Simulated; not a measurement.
**The first electron to leave Ru¹²⁺**

Aim: remove one electron from each of the outer sub-shells of Ru¹²⁺ ([Ar] 3d10 4s2 4p(1/2: 2, 3/2: 0)) in turn, let the ion relax, and find the cheapest removal. The parent's configuration is the lowest that an earlier search found at this level.

Method: Dirac Kohn-Sham, BLYP, spin-unpolarised, spherical densities, finite nucleus. Code: a radial shooting solver on a logarithmic mesh, Libxc functionals.

6 further runs of the same task are left out: 6 set aside as unsound or not needed.

**1. The atom as given**

- element: ruthenium (Z = 44)
- charge: +12
- electrons: 32
- configuration: [Ar] 3d10 4s2 4p(1/2: 2, 3/2: 0)
- nuclear rms radius: 4.4809 fm

In the logs a row gives level, spin channel, occupation and eigenvalue; Etot, Ekin, Encl (electron-nucleus), Eh (Hartree) and Exc are energies, all in hartree; err is the last residual, it the number of iterations.

A shell typed twice in an input gives the lower j, then the higher j.

**2. The parent, Ru¹²⁺**

The parent was computed earlier with the same settings: E = -4484.846597 hartree. Its outer levels (eV):

```tsv
level	occupation	energy (eV)
3s1/2	2	-799.57
3p1/2	2	-707.03
3p3/2	4	-684.45
3d3/2	4	-520.95
3d5/2	6	-516.50
4s1/2	2	-292.41
4p1/2	2	-261.06
4p3/2	0	-256.11
```

**3. Remove 4p1/2: [Ar] 3d10 4s2 4p(1/2: 1, 3/2: 0)**

Settings of this run:

```text
Z 44
configuration [Ar] 3d10 4s2 4p1 4p0
relativity Dirac
functional b88,lyp
spin unpolarised
j_filling energy
nucleus finite rms 4.4809 fm
c 137.035999084
```

Standard output:

```text
1s1/2   1   2.0000        -816.55472550
2s1/2   1   2.0000        -126.33110265
2p1/2   1   2.0000        -117.57999436
2p3/2   1   4.0000        -112.75795398
3s1/2   1   2.0000         -30.48017711
3p1/2   1   2.0000         -27.08121283
3p3/2   1   4.0000         -26.24834690
3d3/2   1   4.0000         -20.24485535
3d5/2   1   6.0000         -20.08033010
4s1/2   1   2.0000         -11.63066986
4p1/2   1   1.0000         -10.46344410
4p3/2   1   0.0000         -10.27372634
Etot -4474.819208670637
Ekin 4659.277417899726
Encl -10494.080316045638
Eh 1484.9676185653989
Exc -124.9839290901233
err 3.2157590330747305e-09
it 15
```

E − E(parent) = 272.86 eV.

**4. Remove 4s1/2: [Ar] 3d10 4s1 4p(1/2: 2, 3/2: 0)**

Changes since step 3:

```diff
@@ -1,3 +1,3 @@
 Z 44
-configuration [Ar] 3d10 4s2 4p1 4p0
+configuration [Ar] 3d10 4s1 4p2 4p0
 relativity Dirac
```

Standard output:

```text
1s1/2   1   2.0000        -816.56782319
2s1/2   1   2.0000        -126.35282581
2p1/2   1   2.0000        -117.59899154
2p3/2   1   4.0000        -112.77740512
3s1/2   1   2.0000         -30.50734961
3p1/2   1   2.0000         -27.10807781
3p3/2   1   4.0000         -26.27517540
3d3/2   1   4.0000         -20.27195875
3d5/2   1   6.0000         -20.10743707
4s1/2   1   1.0000         -11.64602186
4p1/2   1   2.0000         -10.47814367
4p3/2   1   0.0000         -10.28809230
Etot -4473.65165398109
Ekin 4658.006963820717
Encl -10490.957189446857
Eh 1484.2380251079649
Exc -124.93945346291463
err 3.2794595312665297e-09
it 15
```

E − E(parent) = 304.63 eV.

**5. Remove 3d5/2: [Ar] 3d(3/2: 4, 5/2: 5) 4s2 4p(1/2: 2, 3/2: 0)**

Changes since step 4:

```diff
@@ -1,3 +1,3 @@
 Z 44
-configuration [Ar] 3d10 4s1 4p2 4p0
+configuration [Ar] 3d4 3d5 4s2 4p2 4p0
 relativity Dirac
```

Standard output:

```text
1s1/2   1   2.0000        -817.61805410
2s1/2   1   2.0000        -127.49462888
2p1/2   1   2.0000        -118.74057117
2p3/2   1   4.0000        -113.91943956
3s1/2   1   2.0000         -31.27339936
3p1/2   1   2.0000         -27.88770757
3p3/2   1   4.0000         -27.03718801
3d3/2   1   4.0000         -21.09796933
3d5/2   1   5.0000         -20.92812947
4s1/2   1   2.0000         -11.87742187
4p1/2   1   2.0000         -10.69820382
4p3/2   1   0.0000         -10.50122975
Etot -4464.897359007764
Ekin 4650.246570357682
Encl -10449.363146483096
Eh 1457.8261261347993
Exc -123.60690901714983
err 3.755993532809476e-09
it 15
```

E − E(parent) = 542.85 eV.

**6. Remove 3d3/2: [Ar] 3d(3/2: 3, 5/2: 6) 4s2 4p(1/2: 2, 3/2: 0)**

Changes since step 5:

```diff
@@ -1,3 +1,3 @@
 Z 44
-configuration [Ar] 3d4 3d5 4s2 4p2 4p0
+configuration [Ar] 3d3 3d6 4s2 4p2 4p0
 relativity Dirac
```

Standard output:

```text
1s1/2   1   2.0000        -817.64036820
2s1/2   1   2.0000        -127.51226809
2p1/2   1   2.0000        -118.75963396
2p3/2   1   4.0000        -113.93822223
3s1/2   1   2.0000         -31.27864680
3p1/2   1   2.0000         -27.89331086
3p3/2   1   4.0000         -27.04253346
3d3/2   1   3.0000         -21.10443365
3d5/2   1   6.0000         -20.93448763
4s1/2   1   2.0000         -11.87838772
4p1/2   1   2.0000         -10.69917961
4p3/2   1   0.0000         -10.50217406
Etot -4464.727466070595
Ekin 4649.738617408424
Encl -10448.399560200247
Eh 1457.5226154408265
Exc -123.58913871959905
err 3.7759038934019345e-09
it 15
```

E − E(parent) = 547.47 eV.

**7. Results**

```tsv
case	final configuration	Δ-SCF (eV)	−ε of the level emptied (eV)
remove 4p1/2	[Ar] 3d10 4s2 4p(1/2: 1, 3/2: 0)	272.86	261.06
remove 4s1/2	[Ar] 3d10 4s1 4p(1/2: 2, 3/2: 0)	304.63	292.41
remove 3d5/2	[Ar] 3d(3/2: 4, 5/2: 5) 4s2 4p(1/2: 2, 3/2: 0)	542.85	516.50
remove 3d3/2	[Ar] 3d(3/2: 3, 5/2: 6) 4s2 4p(1/2: 2, 3/2: 0)	547.47	520.95
```

What this shows: Removal from 4p1/2 costs least (272.86 eV), ahead of 4s1/2 (304.63 eV). 4p1/2 is also the highest occupied level of the parent. NIST lists 271 eV (theoretical), between the same two configurations. Spin polarisation and multiplet splitting are left out, so open shells lie too high by an amount that depends on their filling.

Run times: 5 timed runs behind this needed 0.13 s of wall time each, on one thread (processor not recorded).
